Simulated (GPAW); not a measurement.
The system is InAs.

```xyz
4
Lattice="4.3114 0.0000 0.0000 -2.1557 3.7338 0.0000 0.0000 0.0000 7.0888" Properties=species:S:1:pos:R:3 pbc="T T T"
In    0.0000    2.4892    0.0042
In    2.1557    1.2446    3.5486
As    0.0000    2.4892    2.6577
As    2.1557    1.2446    6.2021
```

Measurements of this composition are mostly on another form, of space group No. 216.

| Quantity | Value |
| --- | --- |
| Program | GPAW 26.7.0 |
| Task | relaxation of cell and atoms |
| Functional | RPBE |
| Dispersion | D3 |
| Potentials or basis | the program's PAW data sets (release 1.2.1) made for this functional |
| Cutoff | 600 eV |
| Basis | pw |
| k mesh | 5 × 5 × 3 |
| Occupations | fermi-dirac, width 0.05 eV |
| Spin | no spin polarisation |

At the start: pressure 1.3 GPa; volume 28.53 Å³/atom.

Problem. How do energy, volume and symmetry change on relaxing?

Solution. Over 5 steps the energy falls by 3.0 meV/atom and the volume is 29.25 Å³/atom (+2.5 %); space group P6_3mc (No. 186, to 0.05 Å).

Step by step:
```csv
step,energy change (eV),largest force (eV/Å),pressure (GPa),volume (Å³)
1,0.0000,0.0246,1.30,114.11
2,-0.0023,0.0177,1.16,114.40
3,-0.0119,0.0306,0.06,116.82
4,-0.0120,0.0249,0.02,116.92
5,-0.0121,0.0101,-0.02,117.01
```

Final structure:
```
In As
1.0
     4.34931    0.00000    0.00000
    -2.17465    3.76661    0.00000
     0.00000    0.00000    7.14266
In As
2 2
Cartesian
  0.0000 2.5111 0.0055
  2.1747 1.2555 3.5768
  0.0000 2.5111 2.6766
  2.1747 1.2555 6.2479
```

Run time: the RPBE+D3 cell relaxation behind this (4 atoms in its input) needed 1.9 min of wall time on one thread of Arm Neoverse V1. The host was shared with other jobs, which can slow a run.
